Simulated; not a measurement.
# Sr2TiP2O9: from the listed structure to its properties, part 3 of 3

This session takes Sr2TiP2O9 and sets out to find the equilibrium cell and see whether it has a gap, which orbitals make up the states near it and how charge is shared.

DFT PBEsol, scalar-relativistic, plane waves, PAW. Earlier steps stand in the parts before.

### Step 4. Static run: bands, density of states and charges

input.yaml

```yaml
crystal:
  lattice:
    - [3.6758781792, -7.8995736566, -0.0008847742]
    - [3.6758781792, 7.8995736566, -0.0008847742]
    - [-3.4207842557, 0.0, 5.8203596712]
  atoms:
    - { symbol: Sr, position: [0.0465676049, 0.9568671866, 0.2526985505] }
    - { symbol: Sr, position: [0.9568671866, 0.0465676049, 0.7526985505] }
    - { symbol: Sr, position: [0.6242677492, 0.3755829294, 0.2506454666] }
    - { symbol: Sr, position: [0.3755829294, 0.6242677492, 0.7506454666] }
    - { symbol: Ti, position: [0.0123481558, 0.5173829175, 0.0141513668] }
    - { symbol: Ti, position: [0.5173829175, 0.0123481558, 0.5141513668] }
    - { symbol: P, position: [0.4249847426, 0.5763318149, 0.2505810973] }
    - { symbol: P, position: [0.5763318149, 0.4249847426, 0.7505810973] }
    - { symbol: P, position: [0.1626580664, 0.8384652527, 0.7503968566] }
    - { symbol: P, position: [0.8384652527, 0.1626580664, 0.2503968566] }
    - { symbol: O, position: [0.206505107, 0.7915983205, 0.2476814804] }
    - { symbol: O, position: [0.7915983205, 0.206505107, 0.7476814804] }
    - { symbol: O, position: [0.5128964785, 0.2420040962, 0.5352596358] }
    - { symbol: O, position: [0.7582583716, 0.4888576757, 0.9669570708] }
    - { symbol: O, position: [0.4888576757, 0.7582583716, 0.4669570708] }
    - { symbol: O, position: [0.2420040962, 0.5128964785, 0.0352596358] }
    - { symbol: O, position: [0.3578545368, 0.3138944762, 0.7652518367] }
    - { symbol: O, position: [0.6862850715, 0.642233159, 0.73375079] }
    - { symbol: O, position: [0.642233159, 0.6862850715, 0.23375079] }
    - { symbol: O, position: [0.3138944762, 0.3578545368, 0.2652518367] }
    - { symbol: O, position: [0.3807204784, 0.9342642443, 0.7284192999] }
    - { symbol: O, position: [0.0654137825, 0.6200654096, 0.7736972012] }
    - { symbol: O, position: [0.6200654096, 0.0654137825, 0.2736972012] }
    - { symbol: O, position: [0.9342642443, 0.3807204784, 0.2284192999] }
    - { symbol: O, position: [0.2175382593, 0.0064928905, 0.9645343916] }
    - { symbol: O, position: [0.9947494817, 0.7831147407, 0.5357759557] }
    - { symbol: O, position: [0.7831147407, 0.9947494817, 0.0357759557] }
    - { symbol: O, position: [0.0064928905, 0.2175382593, 0.4645343916] }
basis:
  ecutwfc: 420
kpoints:
  mp_grid: { grid: [4, 4, 4] }
  band_path:
    path:
      - [[0.0, 0.0, 0.0], [-0.5, 0.5, 0.0], [-0.5, 0.5, -0.5], [0.0, 0.0, -0.5], [0.0, 0.0, 0.0]]
      - [[0.0, 0.5, -0.5], [0.0, 0.0, 0.0], [0.0, 0.5, 0.0]]
    npoints: 10
hamiltonian:
  xc: pbesol
scf:
  occupations: { method: gaussian, width: 0.02 }
  n_extra_bands: 70
output:
  forces: true
  stress: true
  eigenvalues: true
  populations: true
  dos: { projected: true, de: 0.02, nscf_kmesh: { grid: [6, 6, 6] } }
  bader: false
  write_density: true
  write_potential: true
  elf: true
  volumetric_format: npy
```

On the command line:

```console
$ dft run input.yaml --threads 8 --pin off --max-ram 22528MiB --backend cpu --events-out ev --progress --plain --runs-dir out
```

Output:

```text
Warning: RAYON_NUM_THREADS=8 ignored (pool sized by the plan → 8); use --threads N
scf.n_extra_bands = 70 over 96 filled bands (N_el = 192.0): the run solves 166 bands
Engine: dft, aarch64-unknown-linux-gnu
Pseudopotentials: kind: paw
Pseudopotential: Sr, paw, valence charge 10, recommended cutoff 420 eV (normal), Sr.paw
Pseudopotential: Ti, paw, valence charge 12, recommended cutoff 420 eV (normal), Ti.paw
Pseudopotential: P, paw, valence charge 5, recommended cutoff 420 eV (normal), P.paw
Pseudopotential: O, paw, valence charge 6, recommended cutoff 420 eV (normal), O.paw
Functional definition: PBEsol
  exchange = pbesol_x
  correlation = pbesol_c
Crystal: 28 atoms, lattice volume = 337.974 Å³
Basis set: ecut = 420 eV, 6635 PW (Γ), exchange–correlation on 120×120×96 points (8 copies of the dense FFT grid, shifted against one another)
Bands: 166, of which v1, the nominal top of the filled ones, is band 96 counted from 1 (95 counted from 0)
Symmetry: 2 space group operations
Space group: Cc (ITA 9), of the structure as read, at distance tolerance 7.0e-5 Å
k-points: 24 of 64 (time reversal used)
Non-local potential: Sr, projectors of the file, l = 0: 3, l = 1: 2, l = 2: 2
Non-local potential: Ti, projectors of the file, l = 0: 3, l = 1: 2, l = 2: 3, l = 3: 1
Non-local potential: P, projectors of the file, l = 0: 2, l = 1: 2, l = 2: 2
Non-local potential: O, projectors of the file, l = 0: 2, l = 1: 2, l = 2: 1
PAW form: soft (Blöchl's): semilocal exchange-correlation on the pseudo side does not see the compensation charge
PAW frozen core: Sr, regenerated for the run's functional, and the local potential with it (the file was generated under x = pbe(κ = 0.804, μ = 0.2195149727645171), c = pbe(β = 0.06672455060314922))
PAW frozen core: Ti, regenerated for the run's functional, and the local potential with it (the file was generated under x = pbe(κ = 0.804, μ = 0.2195149727645171), c = pbe(β = 0.06672455060314922))
PAW frozen core: P, regenerated for the run's functional, and the local potential with it (the file was generated under x = pbe(κ = 0.804, μ = 0.2195149727645171), c = pbe(β = 0.06672455060314922))
PAW frozen core: O, regenerated for the run's functional, and the local potential with it (the file was generated under x = pbe(κ = 0.804, μ = 0.2195149727645171), c = pbe(β = 0.06672455060314922))
PAW one-centre angular grid: Sr, 110 points (default); XC on 64 Gauss nodes
PAW one-centre angular grid: Ti, 590 points (default); XC on 64 Gauss nodes
PAW one-centre angular grid: P, 110 points (default); XC on 64 Gauss nodes
PAW one-centre angular grid: O, 110 points (default); XC on 64 Gauss nodes
Initial density: superposition of atomic densities (neutral atoms: chi_scale 0, normalization atom), corrected by the library's trained network
Initial wavefunctions: pseudopotential atomic-orbital guess
Functional: x = pbesol(κ = 0.804, μ = 0.12345679012345678), c = pbesol(β = 0.046)
SCF iter   1: F=—  HF=-32008.118064 eV  |F-HF|=—  |Δ(HF+E_count)|=         —  Δρ=1.47e-2  dr2=5.96e-1  ethr=1.77e-3  ⟨swp⟩=8.2  Hψ=24162  notcnv=0  defer=462
preconditioner: auto → Resta (q_TF=auto, 2.483 Å⁻¹)  ε∞=3.1  [insulator: Δε(μ)=2.886 eV  Ē_g=17.892 eV  σ=0.020 eV  W_gap=1.00  n_scr=84 (ndim 8)  ℏωp=26.2 eV  f_vac=0.009  D(μ)=0.00/eV (n_scr^D=0)  ε∞_Penn≈3.1]
SCF iter   2: F=—  HF=-32007.984266 eV  |F-HF|=—  |Δ(HF+E_count)|=   1.34e-1  Δρ=5.18e-3  dr2=9.55e-2  ethr=3.10e-4  ⟨swp⟩=3.5  Hψ=6296  notcnv=0  defer=1519
SCF iter   3: F=—  HF=-32007.962831 eV  |F-HF|=—  |Δ(HF+E_count)|=   2.14e-2  Δρ=9.90e-4  dr2=4.33e-3  ethr=4.98e-5  ⟨swp⟩=2.1  Hψ=4265  notcnv=0  defer=1519
SCF iter   4: F=—  HF=-32007.962311 eV  |F-HF|=—  |Δ(HF+E_count)|=   5.20e-4  Δρ=1.54e-4  dr2=1.03e-4  ethr=2.25e-6  ⟨swp⟩=2.6  Hψ=4474  notcnv=0  defer=1519
SCF iter   5: F=—  HF=-32007.962318 eV  |F-HF|=—  |Δ(HF+E_count)|=   6.63e-6  Δρ=3.74e-5  dr2=8.40e-6  ethr=5.36e-8  ⟨swp⟩=2.0  Hψ=3967  notcnv=0  defer=1519
SCF iter   6: F=—  HF=-32007.962265 eV  |F-HF|=—  |Δ(HF+E_count)|=   5.30e-5  Δρ=8.74e-6  dr2=2.46e-7  ethr=4.37e-9  ⟨swp⟩=2.0  Hψ=4110  notcnv=0  defer=1519
SCF iter   7: F=-32007.962265 eV  HF=-32007.962265 eV  |F-HF|=8.07e-9  |Δ(HF+E_count)|=   2.76e-9  Δρ=2.39e-6  dr2=1.76e-8  ethr=5.21e-11  ⟨swp⟩=21.8  Hψ=39286  notcnv=0
SCF 1 converged in 7 iterations: F = -32007.962265 eV  dr2 = 1.76e-8
NSCF: frozen V_eff on 62 k-points
NSCF: frozen V_eff on 68 k-points
SCF converged after 7 iterations
Free energy (F): -32007.962265 eV
Harris-Foulkes:  -32007.962265 eV  (|F-HF|=8.07e-9)
Internal energy: -32007.962265 eV  (E = F + TS)
E sigma→0 (E₀):  -32007.962265 eV
Fermi energy:    8.291473 eV
--- Per-component energies (eV) ---
  E_band       = -848.610618
  E_kinetic    = 5025.918573
  E_local      = -11439.602895  (includes V_loc(G=0)·N_el)
  E_nonlocal   = 1814.440239
  E_hartree    = 3886.328381
  E_xc         = -2456.511734
  E_vxc        = -2842.199222  (∫ρ·V_xc dr)
  E_paw        = -17582.168669  (= ΣΔE_a)
  E_vpaw       = -1179.868529  (= ΣTr[D̂ρ^β])
  E_aug_tail   = 0.044958  (compensation charges beyond the density's cutoff)
  E_ewald      = -11258.046842
  E_core_change = 1.635725  (= ΣΔE_core)
  E_smearing   = -0.000000  (= −TS)
  E_closure    = 0.000000  (closes the sum)
  Σ components = -32007.962265   (vs F -32007.962265, Δ=0.00e0)
--- Forces (eV/Å), atoms counted from 1 ---
  atom   1  Sr    -0.00018681    -0.00021379    -0.00000181
  atom   2  Sr    -0.00018681     0.00021379    -0.00000181
  atom   3  Sr    -0.00011049    -0.00000606     0.00003078
  atom   4  Sr    -0.00011049     0.00000606     0.00003078
  atom   5  Ti    -0.00001082     0.00005455     0.00017379
  atom   6  Ti    -0.00001082    -0.00005455     0.00017379
  atom   7  P      0.00005848     0.00053910    -0.00001323
  atom   8  P      0.00005848    -0.00053910    -0.00001323
  atom   9  P     -0.00071464     0.00017325     0.00017331
  atom  10  P     -0.00071464    -0.00017325     0.00017331
  atom  11  O      0.00017607     0.00057132     0.00028044
  atom  12  O      0.00017607    -0.00057132     0.00028044
  atom  13  O     -0.00024436    -0.00006387    -0.00005175
  atom  14  O      0.00020316    -0.00009946    -0.00015000
  atom  15  O      0.00020316     0.00009946    -0.00015000
  atom  16  O     -0.00024436     0.00006387    -0.00005175
  atom  17  O      0.00031545    -0.00019079     0.00010351
  atom  18  O     -0.00042489    -0.00025330    -0.00019716
  atom  19  O     -0.00042489     0.00025330    -0.00019716
  atom  20  O      0.00031545     0.00019079     0.00010351
  atom  21  O      0.00032335     0.00052252     0.00015671
  atom  22  O      0.00014349     0.00040205    -0.00056687
  atom  23  O      0.00014349    -0.00040205    -0.00056687
  atom  24  O      0.00032335    -0.00052252     0.00015671
  atom  25  O      0.00049193    -0.00023270     0.00021484
  atom  26  O     -0.00001387    -0.00035093    -0.00014600
  atom  27  O     -0.00001387     0.00035093    -0.00014600
  atom  28  O      0.00049193     0.00023270     0.00021484
  max |Σ_I F_I| component: 1.31e-5 eV/Å
--- Stress (GPa, compression-positive) ---
       -0.006415       0.000000      -0.000352
        0.000000      -0.009091       0.000000
       -0.000336       0.000000      -0.014947
  P = ⅓ Tr σ = -0.0102 GPa (-0.102 kbar)
--- Band table (eV; the first three rows and the last of 24) ---
  k-point 0: bands = ["-49.2190", "-49.2130", "-25.7020", "-25.6680", "-25.6655", "-25.5844", "-25.5764", "-25.5306", "-25.2025", "-25.1608", "-24.8935", "-24.8909", "-13.4575", "-13.2468", "-13.0767", "-12.9954", "-11.3553", "-11.1926", "-11.0398", "-10.7229", "-10.7124", "-10.6396", "-10.6376", "-10.6004", "-10.5910", "-10.5457", "-10.4048", "-10.2289", "-9.4797", "-8.5916", "-7.3645", "-7.2191", "-7.1884", "-7.1309", "-7.1035", "-7.0073", "-6.8973", "-6.8971", "-6.8945", "-6.8640", "-6.8189", "-6.7875", "-1.1049", "-0.5397", "-0.4792", "-0.0494", "0.6180", "1.3783", "1.3934", "1.4070", "1.6754", "1.9775", "2.0069", "2.0565", "2.2032", "2.2093", "2.2517", "2.7111", "2.7758", "2.8383", "3.0927", "3.5750", "3.6717", "3.8281", "3.8808", "3.9907", "4.0040", "4.2250", "4.2472", "4.3046", "4.6029", "4.6530", "4.7148", "4.7607", "4.7828", "4.8731", "5.0069", "5.1423", "5.3953", "5.4377", "5.5187", "5.6643", "5.7403", "5.9248", "6.0328", "6.0413", "6.0772", "6.0879", "6.1443", "6.1538", "6.2302", "6.4165", "6.5012", "6.6289", "6.7306", "6.7999", "9.7627", "10.0038", "10.0213", "10.0881", "10.6348", "11.5248", "11.9335", "12.2631", "12.4730", "13.2985", "13.9056", "13.9681", "14.0343", "14.3161", "14.5766", "14.6220", "14.8816", "15.0307", "15.1477", "15.2104", "15.2118", "15.3279", "15.6873", "15.6880", "15.8278", "15.9252", "16.0493", "16.2019", "16.3033", "16.3649", "16.6809", "16.9425", "16.9949", "17.0981", "17.2140", "17.2919", "17.3228", "17.3819", "17.3845", "17.4733", "17.6776", "17.7650", "17.8674", "17.8934", "18.1315", "18.3173", "18.6769", "18.9776", "19.0446", "19.2085", "19.3734", "19.3828", "19.8959", "20.2101", "20.2485", "20.3219", "20.7282", "20.8010", "20.9439", "21.2279", "21.5217", "21.8376", "21.8945", "22.1819", "22.2410", "22.4413", "22.6980", "22.8274", "22.9028", "22.9524"]
[... 3 lines left out ...]
--- Löwdin populations: 28 sites ---
  site symbol       q [e]
     0     Sr      8.2781
     1     Sr      8.2781
     2     Sr      8.2666
     3     Sr      8.2666
     4     Ti     10.6729
     5     Ti     10.6729
     6      P      2.9248
     7      P      2.9248
     8      P      2.9110
     9      P      2.9110
    10      O      6.6526
    11      O      6.6526
    12      O      6.8347
    13      O      6.8373
    14      O      6.8373
    15      O      6.8347
    16      O      6.9298
    17      O      6.9280
    18      O      6.9280
    19      O      6.9298
    20      O      6.8065
    21      O      6.8024
    22      O      6.8024
    23      O      6.8065
    24      O      6.9571
    25      O      6.9566
    26      O      6.9566
    27      O      6.9571
  spilling = 0.012935 (of n_electrons = 192.000000)
```

Run time: 4.7 min. Hardware: 8 threads of Arm Neoverse V1, shared host; peak memory 4.7 GiB.

Per atom:

| atom | Löwdin electrons |
| --- | --- |
| Sr1 | 8.28 |
| Sr2 | 8.28 |
| Sr3 | 8.27 |
| Sr4 | 8.27 |
| Ti5 | 10.67 |
| Ti6 | 10.67 |
| P7 | 2.92 |
| P8 | 2.92 |
| P9 | 2.91 |
| P10 | 2.91 |
| O11 | 6.65 |
| O12 | 6.65 |
| O13 | 6.83 |
| O14 | 6.84 |
| O15 | 6.84 |
| O16 | 6.83 |
| O17 | 6.93 |
| O18 | 6.93 |
| O19 | 6.93 |
| O20 | 6.93 |
| O21 | 6.81 |
| O22 | 6.80 |
| O23 | 6.80 |
| O24 | 6.81 |
| O25 | 6.96 |
| O26 | 6.96 |
| O27 | 6.96 |
| O28 | 6.96 |

The Löwdin counts miss 2.48 of the 192 electrons, which the atomic orbitals do not span, so they are no charges.

From bands.tsv, the levels nearest the gap at the path's corners, in eV from the valence-band top:

```tsv
point	band 93	band 94	band 95	band 96	band 97	band 98	band 99	band 100
Γ	-0.33	-0.20	-0.10	-0.03	2.93	3.17	3.19	3.26
Y	-0.30	-0.22	-0.10	0.00	2.92	3.15	3.17	3.27
M	-0.21	-0.21	-0.09	-0.09	3.16	3.16	3.83	3.83
A	-0.17	-0.17	-0.15	-0.15	3.16	3.16	3.85	3.85
Γ	-0.33	-0.20	-0.10	-0.03	2.93	3.17	3.19	3.26
L2	-0.30	-0.23	-0.21	-0.12	3.01	3.08	3.20	3.32
Γ	-0.33	-0.20	-0.10	-0.03	2.93	3.17	3.19	3.26
V2	-0.36	-0.32	-0.20	-0.16	3.16	3.17	3.82	3.85
```

Highest filled and lowest empty level along the path:

```
distance (1/Å)  highest filled (eV)  lowest empty (eV)
          0.00                -0.03               2.93
          0.16                -0.03               2.93
          0.32                -0.01               2.92
          0.51                -0.01               2.96
          0.72                -0.05               3.09
          0.94                -0.09               3.16
          1.10                -0.11               3.16
          1.26                -0.15               3.16
          1.44                -0.11               3.13
          1.66                -0.06               3.05
          1.88                -0.03               2.93
          2.04                -0.10               2.99
          2.26                -0.08               2.95
          2.48                -0.04               2.94
          2.69                -0.09               3.07
          2.91                -0.15               3.15
```

Counts of states by energy window (eV from the valence-band top), total and by projection:

| from | to | total | Ti 3d | O 2s | O 2p |
| --- | --- | --- | --- | --- | --- |
| -7 | -6 | 1.10 | 0.06 | 0.08 | 0.73 |
| -6 | -5 | 9.90 | 0.40 | 0.70 | 6.90 |
| -5 | -4 | 13.49 | 0.33 | 1.27 | 9.61 |
| -4 | -3 | 12.10 | 1.14 | 0.17 | 9.93 |
| -3 | -2 | 21.57 | 0.76 | 0.24 | 19.14 |
| -2 | -1 | 19.24 | 0.71 | 0.14 | 17.43 |
| -1 | 0 | 22.73 | 0.43 | 0.07 | 21.65 |
| 0 | 1 | 0.06 | 0.00 | 0.00 | 0.06 |
| 1 | 2 | 0.00 | 0.00 | 0.00 | 0.00 |
| 2 | 3 | 0.40 | 0.34 | 0.00 | 0.04 |
| 3 | 4 | 9.64 | 7.83 | 0.05 | 1.43 |
| 4 | 5 | 1.96 | 1.35 | 0.01 | 0.51 |
| 5 | 6 | 4.34 | 2.84 | 0.41 | 0.63 |
| 6 | 7 | 4.16 | 1.57 | 0.42 | 0.57 |
| 7 | 8 | 13.74 | 0.58 | 0.61 | 0.93 |

Below -7 eV lie 92 or so more states.

Density in a lattice plane of the grid's cell (edges 8.71 and 8.71 Å, at 0.248 of the third edge), which holds Sr and P and O.

Values in e/Å³, 12 rows by 12 columns:
```
2.48 2.17 0.21 0.49 0.41 0.14 0.39 0.23 0.06 0.07 0.07 0.79
1.08 0.21 1.67 5.27 0.49 0.07 0.06 0.05 0.18 0.37 0.16 0.81
0.06 0.52 5.49 1.32 0.10 0.10 0.16 0.48 3.89 1.21 0.10 0.10
0.08 0.49 0.56 0.11 0.17 0.49 0.65 3.68 4.76 0.24 0.04 0.04
0.09 0.16 0.08 0.11 0.51 0.11 0.96 1.15 0.28 0.10 0.06 0.04
0.86 0.37 0.06 0.17 0.64 0.93 0.28 0.17 0.87 0.78 0.09 0.17
4.15 0.22 0.05 0.48 3.57 1.10 0.17 2.05 2.47 0.83 0.22 3.82
0.61 0.06 0.18 3.92 4.70 0.28 0.92 2.41 1.97 0.15 0.99 4.23
0.21 0.06 0.39 1.24 0.24 0.11 0.85 0.87 0.14 0.20 0.93 0.77
0.15 0.07 0.17 0.10 0.04 0.06 0.10 0.20 0.88 0.89 0.09 0.56
0.12 0.77 0.79 0.09 0.04 0.03 0.16 3.59 3.98 0.76 0.56 0.27
1.78 2.49 1.05 0.06 0.07 0.08 0.86 4.26 0.62 0.22 0.15 0.12
```
Columns run along the first of these edges and rows up along the second, over one cell in 12 and 12 even steps from the bottom left corner. Atoms in the plane (fractional): Sr at (0.05, 0.96), Sr at (0.62, 0.38), P at (0.42, 0.58), P at (0.84, 0.16), O at (0.21, 0.79), O at (0.64, 0.69), O at (0.31, 0.36), O at (0.93, 0.38).

ELF in the same plane.

Values, 12 rows by 12 columns:
```
0.40 0.81 0.13 0.69 0.63 0.07 0.67 0.48 0.05 0.04 0.03 0.74
0.82 0.13 0.81 0.66 0.62 0.04 0.04 0.03 0.40 0.68 0.08 0.78
0.03 0.70 0.63 0.81 0.09 0.06 0.16 0.58 0.79 0.83 0.06 0.07
0.10 0.67 0.64 0.10 0.09 0.32 0.39 0.71 0.71 0.51 0.02 0.02
0.06 0.08 0.04 0.08 0.33 0.00 0.58 0.73 0.39 0.06 0.02 0.02
0.77 0.65 0.04 0.17 0.36 0.56 0.18 0.07 0.80 0.79 0.06 0.38
0.78 0.46 0.03 0.57 0.72 0.73 0.07 0.83 0.44 0.80 0.31 0.78
0.63 0.04 0.40 0.79 0.71 0.37 0.81 0.40 0.84 0.06 0.74 0.66
0.22 0.04 0.69 0.83 0.51 0.07 0.80 0.82 0.06 0.11 0.65 0.52
0.12 0.03 0.09 0.06 0.02 0.03 0.07 0.28 0.72 0.63 0.00 0.27
0.06 0.73 0.77 0.06 0.02 0.01 0.38 0.80 0.68 0.50 0.27 0.17
0.86 0.42 0.82 0.03 0.07 0.05 0.78 0.77 0.63 0.23 0.12 0.06
```
Columns run along the first of these edges and rows up along the second, over one cell in 12 and 12 even steps from the bottom left corner. Atoms in the plane (fractional): Sr at (0.05, 0.96), Sr at (0.62, 0.38), P at (0.42, 0.58), P at (0.84, 0.16), O at (0.21, 0.79), O at (0.64, 0.69), O at (0.31, 0.36), O at (0.93, 0.38).

Both are smooth fields of the valence electrons: close to the nuclei they are not physical.

Outside the cores ELF peaks at 0.87 beside O, off the lines to its neighbours, 0.6 Å from O; 0.86 in the shell around O, 0.6 Å from O; 0.85 on the O–Ti line, 0.6 Å from O.

### Step 5. Results

The summary covers parts 1 to 3. Changes of volume or cell count from the first structure of part 1.

| quantity | value |
| --- | --- |
| relaxed cell (conventional) | a = 7.352 Å, b = 15.799 Å, c = 6.751 Å, α = 90.00°, β = 120.46°, γ = 90.00° |
| space group (0.01 Å) | Cc (No. 9) |
| volume | 12.07 Å³/atom |
| formation energy (elements from runs with the same settings, not shown) | -2.93 eV/atom |
| gap | 2.92 eV, direct on the path |

**Reading.** The relaxed volume is 4.1 % smaller than at the start. The gap is 2.92 eV, with the valence top at Y and the conduction bottom at Y on the path. Of the projected weight, the top eV of the valence band is O 2p (97 %), and the lowest eV of the conduction band Ti 3d (84 %).

These are semilocal Kohn-Sham gaps, which aren't the measured quantity. Such gaps usually fall short of the measured ones.
